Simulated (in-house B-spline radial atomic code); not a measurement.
# Md³⁷⁺: excited configurations

Aim: the energies of several excited configurations of Md³⁷⁺ above a reference configuration, each from its own self-consistent run.

Method: Dirac-Hartree-Fock, average of configuration, Fermi nucleus, basis-set limit. Code: in-house B-spline radial atomic code version 1.

## (1) The system

```
element       : mendelevium (Z = 101)
charge        : +37
electrons     : 64
configuration : [Kr] 4d10 4f14 5s2 5p2
Hamiltonian   : Dirac-Coulomb
nucleus       : Fermi, rms radius 5.892 fm
```

The outer shells:

[Kr] 4d10 4f14 5s2 5p2
```
[Kr] core
4d [↑↓][↑↓][↑↓][↑↓][↑↓]
4f [↑↓][↑↓][↑↓][↑↓][↑↓][↑↓][↑↓]
5s [↑↓]
5p [↑ ][↑ ][  ]
```

The boxes draw the filling by Hund's rule, which heavy ions in jj coupling don't follow; these runs average over all states of the configuration.

Settings of the run:

```ini
Z = 101
electrons = 64.0
configuration = [Kr] 4d10 4f14 5s2 5p2
hamiltonian = dirac
method = hf
spin_polarised = False
nucleus = fermi
rms_radius = 5.892056891708521
mass_number = 258
atomic_mass = 258.098433634
speed_of_light = 137.035999084
```

From the earlier run of the reference: total energy -35125.760354 hartree. Levels, eight at most:

| orbital | occupation | energy (eV) | <r> (bohr) |
| --- | --- | --- | --- |
| 4p3/2 | 4 | -2619.14 | 0.3050 |
| 4d3/2 | 4 | -2301.10 | 0.2971 |
| 4d5/2 | 6 | -2226.38 | 0.3073 |
| 4f5/2 | 6 | -1812.26 | 0.2864 |
| 4f7/2 | 8 | -1791.23 | 0.2911 |
| 5s1/2 | 2 | -1544.66 | 0.5176 |
| 5p1/2 | 0.666667 | -1458.15 | 0.5245 |
| 5p3/2 | 1.33333 | -1322.98 | 0.5778 |

## (2) [Kr] 4d10 4f13 5s2 5p2 5g1

The settings differ from step 1 so:

```diff
@@ -2,3 +2,3 @@
 electrons = 64.0
-configuration = [Kr] 4d10 4f14 5s2 5p2
+configuration = [Kr] 4d10 4f13 5s2 5p2 5g1
 hamiltonian = dirac
```

From the run's result record (rounded, not every field):

```text
{
  "status": "converged",
  "iterations": 9,
  "energy [hartree]": {"total": -35090.5852885, "kinetic": 45637.2913842, "nuclear": -89957.9205828, "coulomb": 9729.36100268, "exact_exchange": -499.317092574},
  "breit [hartree]": {"gaunt": 58.81796, "retardation": -6.089031, "frequency_dependence": -1.573436},
  "qed [hartree]": {"self_energy": 51.55267, "uehling": -15.02579, "wichmann_kroll": 0.880519},
  "recoil [hartree]": 0.04061588,
  "total_with_corrections [hartree]": -35001.9817799,
  "orbitals [hartree, bohr; first row names the columns]": [
    ["name", "occ", "eps", "<r>"],
    ["1s1/2", 2.0, -5437.8894, 0.011811],
    ["2s1/2", 2.0, -1099.2909, 0.048625],
    ["2p1/2", 2.0, -1064.4579, 0.03882],
    ["2p3/2", 4.0, -837.80289, 0.050311],
    ["3s1/2", 2.0, -322.92669, 0.127],
    ["3p1/2", 2.0, -306.98104, 0.11867],
    ["3p3/2", 4.0, -252.79132, 0.13897],
    ["3d3/2", 4.0, -228.37466, 0.1193],
    ["3d5/2", 6.0, -218.09727, 0.12512],
    ["4s1/2", 2.0, -120.06937, 0.27137],
    ["4p1/2", 2.0, -112.56787, 0.26825],
    ["4p3/2", 4.0, -97.195484, 0.30383],
    ["4d3/2", 4.0, -85.512348, 0.2957],
    ["4d5/2", 6.0, -82.736327, 0.30581],
    ["4f5/2", 5.5714, -67.673675, 0.28423],
    ["4f7/2", 7.4286, -66.888421, 0.28891],
    ["5s1/2", 2.0, -57.207813, 0.51481],
    ["5p1/2", 0.66667, -54.021003, 0.52147],
    ["5p3/2", 1.3333, -48.980452, 0.57446],
    ["5g7/2", 0.44444, -30.821622, 0.63406],
    ["5g9/2", 0.55556, -30.792168, 0.63561]
  ],
  "sum_r [bohr^k]": {"-1": 890.9954, "1": 14.49494, "2": 5.114955},
  "energy_minus_base [hartree]": 35.1750659,
  "energy_minus_base_with_corrections [hartree]": 35.1578934
}
```

Wall time 1.3 s (1 thread, shared host).

energy_minus_base is the energy less that of the reference run.

Radial density 4πr²n(r) and radial functions P(r) = rR(r):

| r (bohr) | 4πr²n | 4f7/2 | 5p3/2 | 5g9/2 |
| --- | --- | --- | --- | --- |
| 0.00118 | 46.83 | 0.0000 | 0.0071 | 0.0000 |
| 0.00176 | 71.95 | 0.0000 | 0.0145 | 0.0000 |
| 0.00261 | 103.6 | 0.0000 | 0.0288 | 0.0000 |
| 0.00389 | 137.6 | 0.0000 | 0.0565 | 0.0000 |
| 0.00578 | 161.9 | 0.0001 | 0.1068 | 0.0000 |
| 0.00859 | 164.1 | 0.0003 | 0.1917 | 0.0000 |
| 0.0128 | 147.7 | 0.0015 | 0.3186 | 0.0000 |
| 0.0190 | 147.8 | 0.0060 | 0.4626 | 0.0000 |
| 0.0283 | 184.9 | 0.0234 | 0.5322 | 0.0002 |
| 0.0420 | 194.5 | 0.0817 | 0.3494 | 0.0012 |
| 0.0625 | 161.3 | 0.2522 | -0.1922 | 0.0064 |
| 0.0930 | 190.9 | 0.6488 | -0.7083 | 0.0284 |
| 0.138 | 160.9 | 1.3014 | -0.3211 | 0.1064 |
| 0.206 | 127.5 | 1.9025 | 0.8323 | 0.3268 |
| 0.306 | 122.0 | 1.8126 | 0.6053 | 0.7605 |
| 0.455 | 41.59 | 0.9862 | -1.1879 | 1.2763 |
| 0.676 | 9.756 | 0.2429 | -1.4427 | 1.3182 |
| 1.01 | 0.6609 | 0.0174 | -0.3569 | 0.6152 |
| 1.50 | 0.007638 | 0.0002 | -0.0155 | 0.0853 |
| 2.22 | 3.780e-06 | 0.0000 | -0.0001 | 0.0020 |

Clear maxima of the radial density (full grid of the record): 0.0070, 0.035, 0.11, 0.25 bohr.

X-ray form factor of the spherical density:

| sinθ/λ (1/Å) | f (electrons) |
| --- | --- |
| 0 | 64.000 |
| 0.1 | 63.625 |
| 0.2 | 62.526 |
| 0.3 | 60.774 |
| 0.4 | 58.477 |
| 0.6 | 52.772 |
| 0.8 | 46.440 |
| 1 | 40.276 |
| 1.4 | 29.990 |
| 1.8 | 22.864 |
| 2.5 | 16.110 |
| 4 | 10.342 |
| 6 | 5.971 |

## (3) Configuration [Kr] 4d9 4f14 5s2 5p2 9p1

The settings differ from step 2 so:

```diff
@@ -2,3 +2,3 @@
 electrons = 64.0
-configuration = [Kr] 4d10 4f13 5s2 5p2 5g1
+configuration = [Kr] 4d9 4f14 5s2 5p2 9p1
 hamiltonian = dirac
```

From the record:

```text
{
  "status": "converged",
  "iterations": 9,
  "energy [hartree]": {"total": -35054.7119402, "kinetic": 45599.5461346, "nuclear": -89815.8632476, "coulomb": 9659.53145497, "exact_exchange": -497.926282086},
  "breit [hartree]": {"gaunt": 58.75062, "retardation": -6.077739, "frequency_dependence": -1.573301},
  "qed [hartree]": {"self_energy": 51.55367, "uehling": -15.02699, "wichmann_kroll": 0.8805906},
  "recoil [hartree]": 0.0406044,
  "total_with_corrections [hartree]": -34966.1644902,
  "orbitals [hartree, bohr; first row names the columns]": [
    ["name", "occ", "eps", "<r>"],
    ["1s1/2", 2.0, -5439.3137, 0.011811],
    ["2s1/2", 2.0, -1100.6197, 0.04862],
    ["2p1/2", 2.0, -1065.8185, 0.038815],
    ["2p3/2", 4.0, -839.11736, 0.050303],
    ["3s1/2", 2.0, -323.98057, 0.12698],
    ["3p1/2", 2.0, -308.05666, 0.11864],
    ["3p3/2", 4.0, -253.84249, 0.13895],
    ["3d3/2", 4.0, -229.45461, 0.1194],
    ["3d5/2", 6.0, -219.16547, 0.12524],
    ["4s1/2", 2.0, -121.08199, 0.27138],
    ["4p1/2", 2.0, -113.55423, 0.26826],
    ["4p3/2", 4.0, -98.192452, 0.30384],
    ["4d3/2", 3.6, -86.623997, 0.29549],
    ["4d5/2", 5.4, -83.851337, 0.30555],
    ["4f5/2", 6.0, -68.658543, 0.28421],
    ["4f7/2", 8.0, -67.875178, 0.28886],
    ["5s1/2", 2.0, -58.176881, 0.51339],
    ["5p1/2", 0.66667, -54.98179, 0.51978],
    ["5p3/2", 1.3333, -49.892403, 0.57207],
    ["9p1/2", 0.33333, -12.05692, 2.3456],
    ["9p3/2", 0.66667, -11.533322, 2.4531]
  ],
  "sum_r [bohr^k]": {"-1": 889.5889, "1": 16.25359, "2": 11.15733},
  "energy_minus_base [hartree]": 71.0484142,
  "energy_minus_base_with_corrections [hartree]": 70.975183
}
```

It took 3.1 s on 1 thread, shared host.

## (4) Run with [Kr] 4d9 4f14 5s2 5p2 8d1

The settings differ from step 3 so:

```diff
@@ -2,3 +2,3 @@
 electrons = 64.0
-configuration = [Kr] 4d9 4f14 5s2 5p2 9p1
+configuration = [Kr] 4d9 4f14 5s2 5p2 8d1
 hamiltonian = dirac
```

From the record:

```text
{
  "status": "converged",
  "iterations": 9,
  "energy [hartree]": {"total": -35057.1193611, "kinetic": 45601.2812331, "nuclear": -89827.793191, "coulomb": 9667.33825441, "exact_exchange": -497.945657546},
  "breit [hartree]": {"gaunt": 58.74839, "retardation": -6.077559, "frequency_dependence": -1.572895},
  "qed [hartree]": {"self_energy": 51.55232, "uehling": -15.02676, "wichmann_kroll": 0.8805741},
  "recoil [hartree]": 0.04060689,
  "total_with_corrections [hartree]": -34968.5746886,
  "orbitals [hartree, bohr; first row names the columns]": [
    ["name", "occ", "eps", "<r>"],
    ["1s1/2", 2.0, -5439.1894, 0.011811],
    ["2s1/2", 2.0, -1100.486, 0.04862],
    ["2p1/2", 2.0, -1065.6857, 0.038815],
    ["2p3/2", 4.0, -838.98347, 0.050303],
    ["3s1/2", 2.0, -323.85139, 0.12698],
    ["3p1/2", 2.0, -307.92651, 0.11864],
    ["3p3/2", 4.0, -253.71391, 0.13895],
    ["3d3/2", 4.0, -229.32539, 0.1194],
    ["3d5/2", 6.0, -219.0367, 0.12524],
    ["4s1/2", 2.0, -120.96053, 0.27139],
    ["4p1/2", 2.0, -113.43258, 0.26827],
    ["4p3/2", 4.0, -98.072328, 0.30386],
    ["4d3/2", 3.6, -86.505158, 0.29551],
    ["4d5/2", 5.4, -83.732948, 0.30557],
    ["4f5/2", 6.0, -68.538604, 0.28424],
    ["4f7/2", 8.0, -67.755466, 0.28889],
    ["5s1/2", 2.0, -58.066864, 0.51347],
    ["5p1/2", 0.66667, -54.872117, 0.5199],
    ["5p3/2", 1.3333, -49.784632, 0.57223],
    ["8d3/2", 0.4, -14.210838, 1.9371],
    ["8d5/2", 0.6, -14.051809, 1.9597]
  ],
  "sum_r [bohr^k]": {"-1": 889.707, "1": 15.78822, "2": 8.902816},
  "energy_minus_base [hartree]": 68.6409933,
  "energy_minus_base_with_corrections [hartree]": 68.5649846
}
```

Wall time 1.1 s (1 thread, shared host).

## (5) [Kr] 4d9 4f14 5s2 5p2 5d1

The settings differ from step 4 so:

```diff
@@ -2,3 +2,3 @@
 electrons = 64.0
-configuration = [Kr] 4d9 4f14 5s2 5p2 8d1
+configuration = [Kr] 4d9 4f14 5s2 5p2 5d1
 hamiltonian = dirac
```

From the record:

```text
{
  "status": "converged",
  "iterations": 9,
  "energy [hartree]": {"total": -35086.2952728, "kinetic": 45630.4619172, "nuclear": -89957.6855995, "coulomb": 9739.70522127, "exact_exchange": -498.776811763},
  "breit [hartree]": {"gaunt": 58.77575, "retardation": -6.082385, "frequency_dependence": -1.572773},
  "qed [hartree]": {"self_energy": 51.54964, "uehling": -15.02582, "wichmann_kroll": 0.8805205},
  "recoil [hartree]": 0.04062086,
  "total_with_corrections [hartree]": -34997.7297109,
  "orbitals [hartree, bohr; first row names the columns]": [
    ["name", "occ", "eps", "<r>"],
    ["1s1/2", 2.0, -5437.8908, 0.011811],
    ["2s1/2", 2.0, -1099.2014, 0.048622],
    ["2p1/2", 2.0, -1064.3954, 0.038816],
    ["2p3/2", 4.0, -837.70231, 0.050304],
    ["3s1/2", 2.0, -322.64613, 0.127],
    ["3p1/2", 2.0, -306.71437, 0.11866],
    ["3p3/2", 4.0, -252.51897, 0.13897],
    ["3d3/2", 4.0, -228.11531, 0.11942],
    ["3d5/2", 6.0, -217.83179, 0.12526],
    ["4s1/2", 2.0, -119.86012, 0.27153],
    ["4p1/2", 2.0, -112.33248, 0.26842],
    ["4p3/2", 4.0, -96.993458, 0.30411],
    ["4d3/2", 3.6, -85.428188, 0.2958],
    ["4d5/2", 5.4, -82.662512, 0.3059],
    ["4f5/2", 6.0, -67.446573, 0.28474],
    ["4f7/2", 8.0, -66.666288, 0.28941],
    ["5s1/2", 2.0, -57.19753, 0.51527],
    ["5p1/2", 0.66667, -54.027157, 0.52198],
    ["5p3/2", 1.3333, -48.995039, 0.57478],
    ["5d3/2", 0.4, -43.845721, 0.59109],
    ["5d5/2", 0.6, -42.94604, 0.60475]
  ],
  "sum_r [bohr^k]": {"-1": 890.9931, "1": 14.45718, "2": 5.070442},
  "energy_minus_base [hartree]": 39.4650815,
  "energy_minus_base_with_corrections [hartree]": 39.4099624
}
```

Wall time 1 s (1 thread, shared host).

## (6) Configuration [Kr] 4d10 4f13 5s2 5p3

The settings differ from step 5 so:

```diff
@@ -2,3 +2,3 @@
 electrons = 64.0
-configuration = [Kr] 4d9 4f14 5s2 5p2 5d1
+configuration = [Kr] 4d10 4f13 5s2 5p3
 hamiltonian = dirac
```

From the record:

```text
{
  "status": "converged",
  "iterations": 9,
  "energy [hartree]": {"total": -35110.3716377, "kinetic": 45664.6205094, "nuclear": -90020.6487789, "coulomb": 9746.35848721, "exact_exchange": -500.701855436},
  "breit [hartree]": {"gaunt": 58.8973, "retardation": -6.100388, "frequency_dependence": -1.577027},
  "qed [hartree]": {"self_energy": 51.56275, "uehling": -15.0268, "wichmann_kroll": 0.8806081},
  "recoil [hartree]": 0.04062306,
  "total_with_corrections [hartree]": -35021.694569,
  "orbitals [hartree, bohr; first row names the columns]": [
    ["name", "occ", "eps", "<r>"],
    ["1s1/2", 2.0, -5437.3104, 0.011811],
    ["2s1/2", 2.0, -1098.8446, 0.048628],
    ["2p1/2", 2.0, -1063.9901, 0.038822],
    ["2p3/2", 4.0, -837.36623, 0.050314],
    ["3s1/2", 2.0, -322.61945, 0.12702],
    ["3p1/2", 2.0, -306.66757, 0.11868],
    ["3p3/2", 4.0, -252.50192, 0.139],
    ["3d3/2", 4.0, -228.05309, 0.11933],
    ["3d5/2", 6.0, -217.78335, 0.12516],
    ["4s1/2", 2.0, -119.90517, 0.27145],
    ["4p1/2", 2.0, -112.4052, 0.26834],
    ["4p3/2", 4.0, -97.050059, 0.304],
    ["4d3/2", 4.0, -85.34366, 0.29595],
    ["4d5/2", 6.0, -82.57157, 0.30605],
    ["4f5/2", 5.5714, -67.487834, 0.28453],
    ["4f7/2", 7.4286, -66.704261, 0.2892],
    ["5s1/2", 2.0, -57.256004, 0.51538],
    ["5p1/2", 1.0, -53.963889, 0.52199],
    ["5p3/2", 2.0, -48.92189, 0.57494]
  ],
  "sum_r [bohr^k]": {"-1": 891.6165, "1": 14.42733, "2": 5.02294},
  "energy_minus_base [hartree]": 15.3887166,
  "energy_minus_base_with_corrections [hartree]": 15.4451043
}
```

Wall time 0.9 s (1 thread, shared host).

## (7) The excitation energies

| net move | configuration | energy above the reference (eV) | with Breit, QED, recoil (eV) | largest <r> (bohr) |
| --- | --- | --- | --- | --- |
| 4f → 5p | [Kr] 4d10 4f13 5s2 5p3 | 418.75 | 420.28 | 0.575 |
| 4f → 5g | [Kr] 4d10 4f13 5s2 5p2 5g1 | 957.16 | 956.70 | 0.636 |
| 4d → 5d | [Kr] 4d9 4f14 5s2 5p2 5d1 | 1073.90 | 1072.40 | 0.605 |
| 4d → 8d | [Kr] 4d9 4f14 5s2 5p2 8d1 | 1867.82 | 1865.75 | 1.96 |
| 4d → 9p | [Kr] 4d9 4f14 5s2 5p2 9p1 | 1933.33 | 1931.33 | 2.45 |

Quantum defects of the promoted electron, δ = n − ζ/√(−2ε) with ζ = 38 and ε its orbital energy in hartree:

| promotion | δ |
| --- | --- |
| 4d → 8d | 0.848 |
| 4d → 9p | 1.147 |

What this shows: The lowest of them is 4f → 5p at 418.75 eV and the highest 4d → 9p at 1933.33 eV. 2 of them lie more than 2 % above the ionisation threshold that Koopmans' theorem gives (1322.98 eV), where such states can decay by emitting an electron. Two partly filled shells share a symmetry and can mix in the average, which may lower the energy, for: 4d → 5d; 4d → 8d; 4d → 9p. These are averages over configurations, without correlation, not spectroscopic levels.
